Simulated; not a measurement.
# Tl2SiF6: a trial structure relaxed

Where does Tl2SiF6 go from the start given, structure listed in a database for this formula (Fm-3m, No. 225)?

Method: DFT PBE, scalar-relativistic, plane waves, PAW.

1 further run of the same task is left out (it didn't finish).

**1. Starting point**

Symmetry: Fm-3m, No. 225, cubic system. Conventional cell: a = 8.391 Å, b = 8.391 Å, c = 8.391 Å, α = 90.00°, β = 90.00°, γ = 90.00°. Around Tl (site symmetry -43m) lie 12 F at 2.99 Å. Si (site symmetry m-3m) is surrounded by 6 F at 1.70 Å. F (site symmetry 4mm) has 1 Si at 1.70 Å in its first shell of neighbours.

Structure file:

```
Tl Si F
1.0
     0.00000    4.19570    4.19570
     4.19570    0.00000    4.19570
     4.19570    4.19570    0.00000
Tl Si F
2 1 6
Direct
  0.25000 0.25000 0.25000
  0.75000 0.75000 0.75000
  0.00000 0.00000 0.00000
  0.79704 0.79704 0.20296
  0.79704 0.20296 0.79704
  0.20296 0.79704 0.20296
  0.20296 0.20296 0.79704
  0.20296 0.79704 0.79704
  0.79704 0.20296 0.20296
```

**2. Probe: one point at the start**

Input file input.yaml:

```yaml
crystal:
  lattice:
    - [0.0, 4.1956964032, 4.1956964032]
    - [4.1956964032, 0.0, 4.1956964032]
    - [4.1956964032, 4.1956964032, 0.0]
  atoms:
    - { symbol: Tl, position: [0.25, 0.25, 0.25] }
    - { symbol: Tl, position: [0.75, 0.75, 0.75] }
    - { symbol: Si, position: [0.0, 0.0, 0.0] }
    - { symbol: F, position: [0.79703867, 0.79703867, 0.20296133] }
    - { symbol: F, position: [0.79703867, 0.20296133, 0.79703867] }
    - { symbol: F, position: [0.20296133, 0.79703867, 0.20296133] }
    - { symbol: F, position: [0.20296133, 0.20296133, 0.79703867] }
    - { symbol: F, position: [0.20296133, 0.79703867, 0.79703867] }
    - { symbol: F, position: [0.79703867, 0.20296133, 0.20296133] }
basis:
  ecutwfc: 420
kpoints:
  mp_grid: { grid: [4, 4, 4] }
hamiltonian:
  xc: pbe
scf:
  occupations: { method: gaussian, width: 0.1 }
  lower_state_search: "off"
output:
  forces: true
  stress: true
  eigenvalues: true
```

On the command line:

```sh
$ dft run input.yaml --threads 1 --pin off --max-ram 2560MiB --backend cpu --events-out ev --progress --plain --runs-dir out
```

What it wrote (excerpt; [...] marks lines left out):

```text
[...]
SCF converged after 6 iterations
Free energy (F): -28381.388178 eV
[...]
E sigma→0 (E₀):  -28381.388178 eV
Fermi energy:    5.359816 eV
[...]
--- Forces (eV/Å), atoms counted from 1 ---
  atom   1  Tl     0.00000000    -0.00000000    -0.00000000
  atom   2  Tl     0.00000000     0.00000000     0.00000000
  atom   3  Si     0.00000000    -0.00000000     0.00000000
  atom   4  F     -0.00000000    -0.00000000    -0.34939814
  atom   5  F     -0.00000000    -0.34939814     0.00000000
  atom   6  F      0.00000000     0.34939814    -0.00000000
  atom   7  F     -0.00000000    -0.00000000     0.34939814
  atom   8  F     -0.34939814     0.00000000    -0.00000000
[...]
--- Stress (GPa, compression-positive) ---
        3.776135       0.000000       0.000000
       -0.000000       3.776135       0.000000
        0.000000      -0.000000       3.776135
  P = ⅓ Tr σ = 3.7761 GPa (37.761 kbar)
--- Band table (eV; the first three rows and the last of 8) ---
[...]
```

Run time: 4.5 s. Hardware: 1 thread of Arm Neoverse V1, shared host; peak memory 0.37 GiB.

From the probe: pressure 3.8 GPa, largest force 0.35 eV/Å, gap on this mesh 4.88 eV. The gap decides the next run's mesh: 6×6×6 points and a smearing of 0.02 eV.

**3. Relaxing cell and atoms**

input.yaml: that of step 2 with these lines changed.

```diff
@@ -18,3 +18,3 @@
 kpoints:
-  mp_grid: { grid: [4, 4, 4] }
+  mp_grid: { grid: [6, 6, 6] }
 hamiltonian:
@@ -22,4 +22,3 @@
 scf:
-  occupations: { method: gaussian, width: 0.1 }
-  lower_state_search: "off"
+  occupations: { method: gaussian, width: 0.02 }
 output:
@@ -28 +27,6 @@
   eigenvalues: true
+relax:
+  adjacent_minimum: "off"
+  f_tol: 0.01
+  max_steps: 80
+  cell: { stress_tol: 0.05 }
```

On the command line:

```sh
$ dft run input.yaml --threads 1 --pin off --max-ram 2560MiB --backend cpu --events-out ev --progress --plain --runs-dir out
```

What it wrote:

```text
Warning: RAYON_NUM_THREADS=1 ignored (pool sized by the plan → 1); use --threads N
Engine: dft, aarch64-unknown-linux-gnu
Pseudopotentials: kind: paw
Pseudopotential: Tl, paw, valence charge 13, recommended cutoff 420 eV (normal), Tl.paw
Pseudopotential: Si, paw, valence charge 4, recommended cutoff 420 eV (normal), Si.paw
Pseudopotential: F, paw, valence charge 7, recommended cutoff 420 eV (normal), F.paw
Functional definition: PBE
  parameter kappa = 0.804
  parameter beta = 0.06672455060314922
  exchange = pbe_x(kappa = kappa, mu = beta*pi^2/3)
  correlation = pbe_c(beta = beta)
Crystal: 9 atoms, lattice volume = 147.721 Å³
Basis set: ecut = 420 eV, 2891 PW (Γ), exchange–correlation on 80×80×80 points (8 copies of the dense FFT grid, shifted against one another)
Bands: 45, of which v1, the nominal top of the filled ones, is band 36 counted from 1 (35 counted from 0)
Symmetry: 48 space group operations
Space group: Fm-3m (ITA 225), of the structure as read, at distance tolerance 5.3e-5 Å
k-points: 16 of 216
Non-local potential: Tl, projectors of the file, l = 0: 2, l = 1: 2, l = 2: 2, l = 3: 1
Non-local potential: Si, projectors of the file, l = 0: 2, l = 1: 2, l = 2: 2
Non-local potential: F, projectors of the file, l = 0: 2, l = 1: 2, l = 2: 1
PAW form: soft (Blöchl's): semilocal exchange-correlation on the pseudo side does not see the compensation charge
PAW one-centre angular grid: Tl, 590 points (default); XC on 64 Gauss nodes
PAW one-centre angular grid: Si, 110 points (default); XC on 64 Gauss nodes
PAW one-centre angular grid: F, 110 points (default); XC on 64 Gauss nodes
Initial density: superposition of atomic densities (neutral atoms: chi_scale 0, normalization atom), corrected by the library's trained network
Initial wavefunctions: pseudopotential atomic-orbital guess
Functional: x = pbe(κ = 0.804, μ = 0.2195149727645171), c = pbe(β = 0.06672455060314922)
SCF iter   1: F=—  HF=-28381.386186 eV  |F-HF|=—  |Δ(HF+E_count)|=         —  Δρ=9.08e-4  dr2=8.91e-4  ethr=1.77e-3  ⟨swp⟩=6.6  Hψ=3088  notcnv=0  defer=1
preconditioner: auto → Resta (q_TF=auto, 2.420 Å⁻¹)  ε∞=3.6  [insulator: Δε(μ)=4.872 eV  Ē_g=16.089 eV  σ=0.020 eV  W_gap=1.00  n_scr=26 (ndim 8)  ℏωp=25.9 eV  f_vac=0.137  D(μ)=0.00/eV (n_scr^D=0)  ε∞_Penn≈3.6]
SCF iter   2: F=—  HF=-28381.387892 eV  |F-HF|=—  |Δ(HF+E_count)|=   1.71e-3  Δρ=4.72e-4  dr2=2.37e-4  ethr=1.24e-6  ⟨swp⟩=2.8  Hψ=1558  notcnv=0  defer=31
SCF iter   3: F=—  HF=-28381.388287 eV  |F-HF|=—  |Δ(HF+E_count)|=   3.95e-4  Δρ=2.72e-4  dr2=7.77e-5  ethr=3.30e-7  ⟨swp⟩=2.0  Hψ=1101  notcnv=0  defer=31
SCF iter   4: F=—  HF=-28381.388431 eV  |F-HF|=—  |Δ(HF+E_count)|=   1.44e-4  Δρ=6.42e-5  dr2=1.02e-5  ethr=1.08e-7  ⟨swp⟩=2.1  Hψ=1103  notcnv=0  defer=31
SCF iter   5: F=—  HF=-28381.388429 eV  |F-HF|=—  |Δ(HF+E_count)|=   1.90e-6  Δρ=2.23e-5  dr2=8.12e-7  ethr=1.41e-8  ⟨swp⟩=2.0  Hψ=1048  notcnv=0  defer=31
SCF iter   6: F=-28381.388429 eV  HF=-28381.388429 eV  |F-HF|=5.49e-8  |Δ(HF+E_count)|=   5.06e-7  Δρ=7.95e-6  dr2=9.43e-8  ethr=1.39e-10  ⟨swp⟩=9.5  Hψ=3523  notcnv=0
SCF 1 converged in 6 iterations: F = -28381.388429 eV  dr2 = 9.43e-8
relax step   1: F+E_penalty+E_count = -28381.38842909 eV  Δ(F+E_penalty+E_count) = +0.000e0 eV  max|allowed force component| = 3.495e-1 eV/Å  Δτ_max = 0.0000 Å  P = +3.777 GPa  Ω = 147.721 Å³  (6 SCF iters, dr2 threshold 1.00e-7 eV, accepted)
Crystal: 9 atoms, lattice volume = 170.083 Å³
Basis set: ecut = 420 eV, 3287 PW (Γ), exchange–correlation on 80×80×80 points (8 copies of the dense FFT grid, shifted against one another)
Initial density: handed on by an earlier stage of this run
Initial wavefunctions: those handed on with the density
iter 1 solved again at ethr=4.65e-4 eV; its pass at ethr=3.10e-3 eV (dr2=3.35e-1 eV) is discarded
SCF iter   1: F=—  HF=-28381.470027 eV  |F-HF|=—  |Δ(HF+E_count)|=         —  Δρ=1.63e-2  dr2=3.32e-1  ethr=4.65e-4  ⟨swp⟩=2.1  Hψ=3679  notcnv=0
preconditioner: auto → Resta (q_TF=auto, 2.364 Å⁻¹)  ε∞=3.4  [insulator: Δε(μ)=5.168 eV  Ē_g=15.552 eV  σ=0.020 eV  W_gap=1.00  n_scr=26 (ndim 8)  ℏωp=24.2 eV  f_vac=0.204  D(μ)=0.00/eV (n_scr^D=0)  ε∞_Penn≈3.4]
SCF iter   2: F=—  HF=-28381.372150 eV  |F-HF|=—  |Δ(HF+E_count)|=   9.79e-2  Δρ=7.98e-3  dr2=8.68e-2  ethr=4.61e-4  ⟨swp⟩=3.4  Hψ=1349  notcnv=0
SCF iter   3: F=—  HF=-28381.340230 eV  |F-HF|=—  |Δ(HF+E_count)|=   3.19e-2  Δρ=2.77e-3  dr2=1.79e-2  ethr=1.21e-4  ⟨swp⟩=3.5  Hψ=1438  notcnv=0  defer=46
SCF iter   4: F=—  HF=-28381.333404 eV  |F-HF|=—  |Δ(HF+E_count)|=   6.83e-3  Δρ=9.08e-4  dr2=1.16e-3  ethr=2.49e-5  ⟨swp⟩=2.8  Hψ=1078  notcnv=0  defer=46
SCF iter   5: F=—  HF=-28381.333365 eV  |F-HF|=—  |Δ(HF+E_count)|=   3.90e-5  Δρ=2.43e-4  dr2=1.19e-4  ethr=1.61e-6  ⟨swp⟩=2.1  Hψ=1056  notcnv=0  defer=46
SCF iter   6: F=—  HF=-28381.333126 eV  |F-HF|=—  |Δ(HF+E_count)|=   2.39e-4  Δρ=4.82e-5  dr2=8.73e-6  ethr=1.65e-7  ⟨swp⟩=2.2  Hψ=1066  notcnv=0  defer=46
SCF iter   7: F=-28381.333109 eV  HF=-28381.333109 eV  |F-HF|=5.87e-7  |Δ(HF+E_count)|=   1.65e-5  Δρ=1.19e-5  dr2=3.11e-7  ethr=1.25e-9  ⟨swp⟩=10.1  Hψ=3622  notcnv=0
SCF 2 converged in 7 iterations: F = -28381.333109 eV  dr2 = 3.11e-7
relax step   2: F+E_penalty+E_count = -28381.33310872 eV  Δ(F+E_penalty+E_count) = +5.532e-2 eV  max|allowed force component| = 4.070e-1 eV/Å  Δτ_max = 0.0762 Å  P = -0.872 GPa  Ω = 170.083 Å³  energy of the carried Pulay correction = -6.219e-2 eV  (7 SCF iters, dr2 threshold 9.00e-7 eV, accepted)
Crystal: 9 atoms, lattice volume = 159.056 Å³
Basis set: ecut = 420 eV, 3119 PW (Γ), exchange–correlation on 80×80×80 points (8 copies of the dense FFT grid, shifted against one another)
iter 1 solved again at ethr=1.08e-4 eV; its pass at ethr=3.10e-3 eV (dr2=7.79e-2 eV) is discarded
SCF iter   1: F=—  HF=-28381.478956 eV  |F-HF|=—  |Δ(HF+E_count)|=         —  Δρ=8.82e-3  dr2=7.99e-2  ethr=1.08e-4  ⟨swp⟩=2.8  Hψ=3382  notcnv=0
preconditioner: auto → Resta (q_TF=auto, 2.391 Å⁻¹)  ε∞=3.5  [insulator: Δε(μ)=4.891 eV  Ē_g=15.674 eV  σ=0.020 eV  W_gap=1.00  n_scr=26 (ndim 8)  ℏωp=25.0 eV  f_vac=0.162  D(μ)=0.00/eV (n_scr^D=0)  ε∞_Penn≈3.5]
SCF iter   2: F=—  HF=-28381.457438 eV  |F-HF|=—  |Δ(HF+E_count)|=   2.15e-2  Δρ=4.19e-3  dr2=1.76e-2  ethr=1.08e-4  ⟨swp⟩=2.8  Hψ=1215  notcnv=0
SCF iter   3: F=—  HF=-28381.451970 eV  |F-HF|=—  |Δ(HF+E_count)|=   5.47e-3  Δρ=1.48e-3  dr2=4.00e-3  ethr=2.44e-5  ⟨swp⟩=3.2  Hψ=1361  notcnv=0  defer=30
SCF iter   4: F=—  HF=-28381.450340 eV  |F-HF|=—  |Δ(HF+E_count)|=   1.63e-3  Δρ=3.85e-4  dr2=2.29e-4  ethr=5.56e-6  ⟨swp⟩=2.4  Hψ=1137  notcnv=0  defer=38
SCF iter   5: F=—  HF=-28381.450353 eV  |F-HF|=—  |Δ(HF+E_count)|=   1.27e-5  Δρ=1.17e-4  dr2=2.36e-5  ethr=3.17e-7  ⟨swp⟩=2.7  Hψ=1065  notcnv=0  defer=39
SCF iter   6: F=—  HF=-28381.450352 eV  |F-HF|=—  |Δ(HF+E_count)|=   1.54e-6  Δρ=2.24e-5  dr2=1.60e-6  ethr=3.28e-8  ⟨swp⟩=2.2  Hψ=999  notcnv=0  defer=39
SCF iter   7: F=-28381.450350 eV  HF=-28381.450350 eV  |F-HF|=4.64e-8  |Δ(HF+E_count)|=   1.35e-6  Δρ=4.66e-6  dr2=4.21e-8  ethr=1.25e-9  ⟨swp⟩=10.1  Hψ=3123  notcnv=0
SCF 3 converged in 7 iterations: F = -28381.450350 eV  dr2 = 4.21e-8
relax step   3: F+E_penalty+E_count = -28381.45035020 eV  Δ(F+E_penalty+E_count) = -1.172e-1 eV  max|allowed force component| = 2.281e-1 eV/Å  Δτ_max = 0.0415 Å  P = +0.730 GPa  Ω = 159.056 Å³  energy of the carried Pulay correction = -3.265e-2 eV  (7 SCF iters, dr2 threshold 9.00e-7 eV, accepted)
[... from here on, the SCF cycles and remarks between the steps are left out ...]
relax step   4: F+E_penalty+E_count = -28381.45617974 eV  Δ(F+E_penalty+E_count) = -5.830e-3 eV  max|allowed force component| = 2.917e-2 eV/Å  Δτ_max = 0.0096 Å  P = -0.109 GPa  Ω = 159.054 Å³  energy of the carried Pulay correction = -3.265e-2 eV  (5 SCF iters, dr2 threshold 9.00e-7 eV, accepted)
relax step   5: F+E_penalty+E_count = -28381.45645223 eV  Δ(F+E_penalty+E_count) = -2.725e-4 eV  max|allowed force component| = 1.229e-4 eV/Å  Δτ_max = 0.0009 Å  P = -0.002 GPa  Ω = 158.994 Å³  energy of the carried Pulay correction = -3.248e-2 eV  (4 SCF iters, dr2 threshold 5.32e-8 eV, accepted)
relax step   6: F+E_penalty+E_count = -28381.50920573 eV  Δ(F+E_penalty+E_count) = -5.275e-2 eV  max|allowed force component| = 7.484e-3 eV/Å  Δτ_max = 0.0000 Å  P = +0.643 GPa  Ω = 158.994 Å³  stress off target by 6.43e-1 GPa  SCF on the basis re-selected at this cell (its energy is not comparable with the rows above)  (7 SCF iters)
relax step   7: F+E_penalty+E_count = -28381.50810097 eV  Δ(F+E_penalty+E_count) = +1.105e-3 eV  max|allowed force component| = 2.945e-4 eV/Å  Δτ_max = 0.0086 Å  P = +0.232 GPa  Ω = 161.697 Å³  energy of the carried Pulay correction = -8.249e-3 eV  (6 SCF iters, dr2 threshold 9.00e-7 eV, accepted)
relax step   8: F+E_penalty+E_count = -28381.50366135 eV  Δ(F+E_penalty+E_count) = +4.440e-3 eV  max|allowed force component| = 8.717e-4 eV/Å  Δτ_max = 0.0054 Å  P = +0.012 GPa  Ω = 163.370 Å³  energy of the carried Pulay correction = -1.394e-2 eV  (6 SCF iters, dr2 threshold 1.34e-7 eV, accepted)
relax step   9: F+E_penalty+E_count = -28381.51868996 eV  Δ(F+E_penalty+E_count) = -1.503e-2 eV  max|allowed force component| = 3.218e-3 eV/Å  Δτ_max = 0.0000 Å  P = +0.075 GPa  Ω = 163.370 Å³  stress off target by 7.47e-2 GPa  SCF on the basis re-selected at this cell (its energy is not comparable with the rows above)  (6 SCF iters)
relax step  10: F+E_penalty+E_count = -28381.51743331 eV  Δ(F+E_penalty+E_count) = +1.257e-3 eV  max|allowed force component| = 1.359e-4 eV/Å  Δτ_max = 0.0014 Å  P = +0.004 GPa  Ω = 163.858 Å³  energy of the carried Pulay correction = -1.362e-3 eV  (6 SCF iters, dr2 threshold 1.40e-8 eV, accepted)
iter 1 solved again at ethr=1.06e-7 eV; its pass at ethr=3.10e-3 eV (dr2=7.61e-5 eV) is discarded
SCF iter   1: F=—  HF=-28381.518506 eV  |F-HF|=—  |Δ(HF+E_count)|=         —  Δρ=2.24e-5  dr2=1.22e-7  ethr=1.06e-7  ⟨swp⟩=3.3  Hψ=5272  notcnv=0
preconditioner: auto → Resta (q_TF=auto, 2.379 Å⁻¹)  ε∞=3.5  [insulator: Δε(μ)=5.003 eV  Ē_g=15.560 eV  σ=0.020 eV  W_gap=1.00  n_scr=26 (ndim 8)  ℏωp=24.6 eV  f_vac=0.173  D(μ)=0.00/eV (n_scr^D=0)  ε∞_Penn≈3.5]
SCF iter   2: F=—  HF=-28381.518556 eV  |F-HF|=—  |Δ(HF+E_count)|=   4.97e-5  Δρ=9.55e-6  dr2=2.91e-8  ethr=1.69e-10  ⟨swp⟩=2.0  Hψ=1296  notcnv=0
SCF iter   3: F=—  HF=-28381.518556 eV  |F-HF|=—  |Δ(HF+E_count)|=   1.76e-8  Δρ=3.61e-6  dr2=3.29e-9  ethr=4.05e-11  ⟨swp⟩=2.8  Hψ=1012  notcnv=0
SCF iter   4: F=—  HF=-28381.518556 eV  |F-HF|=—  |Δ(HF+E_count)|=   2.27e-9  Δρ=1.86e-7  dr2=1.73e-10  ethr=4.58e-12  ⟨swp⟩=2.1  Hψ=1291  notcnv=0
SCF iter   5: F=-28381.518556 eV  HF=-28381.518556 eV  |F-HF|=1.46e-11  |Δ(HF+E_count)|=  1.89e-10  Δρ=1.03e-7  dr2=2.10e-11  ethr=1.00e-12  ⟨swp⟩=5.1  Hψ=2407  notcnv=0
SCF 11 converged in 5 iterations: F = -28381.518556 eV  dr2 = 2.10e-11
relax step  11: F+E_penalty+E_count = -28381.51855580 eV  Δ(F+E_penalty+E_count) = -1.122e-3 eV  max|allowed force component| = 3.230e-4 eV/Å  Δτ_max = 0.0000 Å  P = +0.009 GPa  Ω = 163.858 Å³  stress off target by 9.14e-3 GPa  SCF on the basis re-selected at this cell (its energy is not comparable with the rows above)  (5 SCF iters)
basis re-selected at this cell: Δ(F+E_penalty+E_count) = -1.122e-3 eV, ΔP = +0.005 GPa vs the last step (what re-selecting the basis moved, of the pressure what is left beyond the Pulay correction that the steps carried, after the strain that the cell walked since its last selection, with what the two solves' SCF thresholds leave and, on support functions, any second-order correction that the steps lacked; it is no measure of the basis error at this ecutwfc). This SCF's stress stands 9.14e-3 GPa from its target on what of the cell is left free (relax.cell.stress_tol is 5.00e-2 GPa) and its largest allowed force component is 3.23e-4 eV/Å (relax.f_tol is 1.00e-2 eV/Å): within both
SCF converged after 5 iterations
Free energy (F): -28381.518556 eV
Harris-Foulkes:  -28381.518556 eV  (|F-HF|=1.46e-11)
Internal energy: -28381.518556 eV  (E = F + TS)
E sigma→0 (E₀):  -28381.518556 eV
Fermi energy:    4.113512 eV
--- Per-component energies (eV) ---
  E_band       = -393.753939
  E_kinetic    = 1951.848177
  E_local      = -6546.621280  (includes V_loc(G=0)·N_el)
  E_nonlocal   = 1097.270168
  E_hartree    = 2493.620913
  E_xc         = -998.145424
  E_vxc        = -947.322135  (∫ρ·V_xc dr)
  E_paw        = -22039.160526  (= ΣΔE_a)
  E_vpaw       = -936.182901  (= ΣTr[D̂ρ^β])
  E_aug_tail   = 0.012336  (compensation charges beyond the density's cutoff)
  E_ewald      = -4340.342921
  E_smearing   = -0.000000  (= −TS)
  E_closure    = 0.000000  (closes the sum)
  Σ components = -28381.518556   (vs F -28381.518556, Δ=0.00e0)
--- Forces (eV/Å), atoms counted from 1 ---
  atom   1  Tl    -0.00000000    -0.00000000    -0.00000000
  atom   2  Tl     0.00000000     0.00000000     0.00000000
  atom   3  Si     0.00000000    -0.00000000    -0.00000000
  atom   4  F     -0.00000000    -0.00000000    -0.00032300
  atom   5  F     -0.00000000    -0.00032300    -0.00000000
  atom   6  F      0.00000000     0.00032300     0.00000000
  atom   7  F      0.00000000     0.00000000     0.00032300
  atom   8  F     -0.00032300    -0.00000000    -0.00000000
  atom   9  F      0.00032300     0.00000000    -0.00000000
  max |Σ_I F_I| component: 9.22e-18 eV/Å
--- Stress (GPa, compression-positive) ---
        0.009137       0.000000       0.000000
        0.000000       0.009137       0.000000
        0.000000       0.000000       0.009137
  P = ⅓ Tr σ = 0.0091 GPa (0.091 kbar)
--- Band table (eV; the first three rows and the last of 16) ---
  k-point 0: bands = ["-20.6327", "-19.4601", "-19.4601", "-19.4601", "-18.9720", "-18.9720", "-6.4025", "-6.4025", "-6.3585", "-6.3585", "-6.3585", "-6.3389", "-6.3389", "-6.3389", "-6.3119", "-6.3119", "-4.9012", "-2.7479", "-2.7479", "-2.7479", "-1.7775", "-1.7775", "-1.7775", "-0.7512", "-0.7512", "-0.5204", "0.0518", "0.0518", "0.0518", "0.0914", "0.0914", "0.0914", "0.4037", "0.8887", "0.8887", "0.8887", "8.3399", "8.3399", "8.3399", "9.8773", "9.8773", "9.8773", "10.5701", "13.5055", "13.5055"]
  k-point 1: bands = ["-20.6294", "-19.4641", "-19.4590", "-19.4590", "-18.9732", "-18.9732", "-6.3987", "-6.3987", "-6.3629", "-6.3608", "-6.3608", "-6.3435", "-6.3435", "-6.3427", "-6.3200", "-6.3200", "-4.8706", "-2.7554", "-2.7204", "-2.7204", "-1.8791", "-1.7331", "-1.7331", "-0.8538", "-0.7721", "-0.7721", "0.0195", "0.0195", "0.0907", "0.0907", "0.1007", "0.3999", "0.6292", "0.8725", "0.8725", "0.8774", "8.1910", "8.3631", "8.3631", "9.2297", "9.6307", "9.6307", "11.1966", "13.0671", "13.6793"]
  k-point 2: bands = ["-20.6225", "-19.4722", "-19.4568", "-19.4568", "-18.9755", "-18.9755", "-6.3878", "-6.3878", "-6.3696", "-6.3664", "-6.3664", "-6.3526", "-6.3517", "-6.3517", "-6.3390", "-6.3390", "-4.8069", "-2.7680", "-2.6625", "-2.6625", "-2.0524", "-1.6395", "-1.6395", "-1.2055", "-0.8116", "-0.8116", "-0.0812", "-0.0812", "0.1180", "0.1180", "0.1205", "0.6729", "0.8403", "0.8403", "0.8548", "1.1815", "7.9374", "8.4436", "8.4661", "8.4661", "9.1524", "9.1524", "11.8899", "12.7688", "14.3927"]
  k-point 15: bands = ["-20.6145", "-19.4652", "-19.4629", "-19.4619", "-18.9844", "-18.9723", "-6.4113", "-6.3979", "-6.3805", "-6.3777", "-6.3771", "-6.3688", "-6.3576", "-6.3429", "-6.3407", "-6.3272", "-4.7293", "-2.6805", "-2.6615", "-2.6478", "-2.1746", "-1.8900", "-1.4308", "-0.9625", "-0.9290", "-0.8003", "-0.4204", "-0.1289", "0.0588", "0.0588", "0.0619", "0.7605", "0.7988", "0.8681", "1.3148", "1.5326", "6.8344", "7.4048", "8.1107", "9.1703", "9.6857", "10.0301", "12.2161", "12.5445", "14.7597"]
--- Relaxed structure (8 steps of the walk, 8 accepted, 3 SCFs on fresh bases) ---
  F+E_penalty+E_count = -28381.51855580 eV   max|allowed force component| = 3.230e-4 eV/Å   (the final SCF, on the basis selected at the relaxed cell)
  cell:  # Å, volume = 163.8582 Å³
    - [2.2913749692924472e-33, 4.343228844269156, 4.343228844269156]
    - [4.343228844269156, -1.2077376211832314e-33, 4.343228844269156]
    - [4.343228844269156, 4.343228844269156, 3.1132026488096932e-34]
  atoms:
    - { symbol: Tl, position: [0.25, 0.25, 0.25] }
    - { symbol: Tl, position: [0.7500000000000001, 0.7500000000000001, 0.7500000000000001] }
    - { symbol: Si, position: [-1.6710394115723581e-18, -9.245269596671835e-19, 1.1197686778577655e-18] }
    - { symbol: F, position: [0.80197367756201, 0.80197367756201, 0.19802632243799] }
    - { symbol: F, position: [0.80197367756201, 0.19802632243799, 0.8019736775620099] }
    - { symbol: F, position: [0.19802632243799012, 0.8019736775620099, 0.19802632243799012] }
    - { symbol: F, position: [0.19802632243799012, 0.19802632243799012, 0.8019736775620099] }
    - { symbol: F, position: [0.19802632243799, 0.80197367756201, 0.8019736775620099] }
    - { symbol: F, position: [0.8019736775620099, 0.19802632243799012, 0.19802632243799012] }
```

Wall time 91 s (1 thread of Arm Neoverse V1, shared host); peak memory 0.44 GiB.

Step by step:

```
step  E - E(step 1) (eV/cell)  largest force component (eV/Å)  pressure (GPa)  volume (Å³)
   1                   0.0000                          0.3495            3.78       147.72
   2                   0.0553                          0.4070           -0.87       170.08
   3                  -0.0619                          0.2281            0.73       159.06
   4                  -0.0678                          0.0292           -0.11       159.05
   5                  -0.0680                          0.0001            0.00       158.99
   6                  -0.1208                          0.0075            0.64       158.99
   7                  -0.1197                          0.0003            0.23       161.70
   8                  -0.1152                          0.0009            0.01       163.37
   9                  -0.1303                          0.0032            0.07       163.37
  10                  -0.1290                          0.0001            0.00       163.86
  11                  -0.1301                          0.0003            0.01       163.86
```

Step 1 is the start. Steps 6, 9, 11 each repeat the geometry before them on a plane-wave basis chosen anew, so the energy can jump there without any move. The walk judges its steps with a correction for the finite basis (Pulay term) that this column leaves out, so accepted steps can climb here and lower ones be refused.

Lengths and angles in the start's conventional setting:

|  | before | after | change |
| --- | --- | --- | --- |
| a (Å) | 8.391 | 8.686 | +3.5 % |
| b (Å) | 8.391 | 8.686 | +3.5 % |
| c (Å) | 8.391 | 8.686 | +3.5 % |
| volume (Å³/atom) | 16.41 | 18.21 | +10.9 % |
| shortest distance (Å) | 1.703 | 1.720 | +1.0 % |
| space group (0.01 Å) | Fm-3m | Fm-3m | same |


Forces and stress were held to the start's 48 operations: a distortion of lower symmetry was not tested.

(Continued in part 2 of 2.)
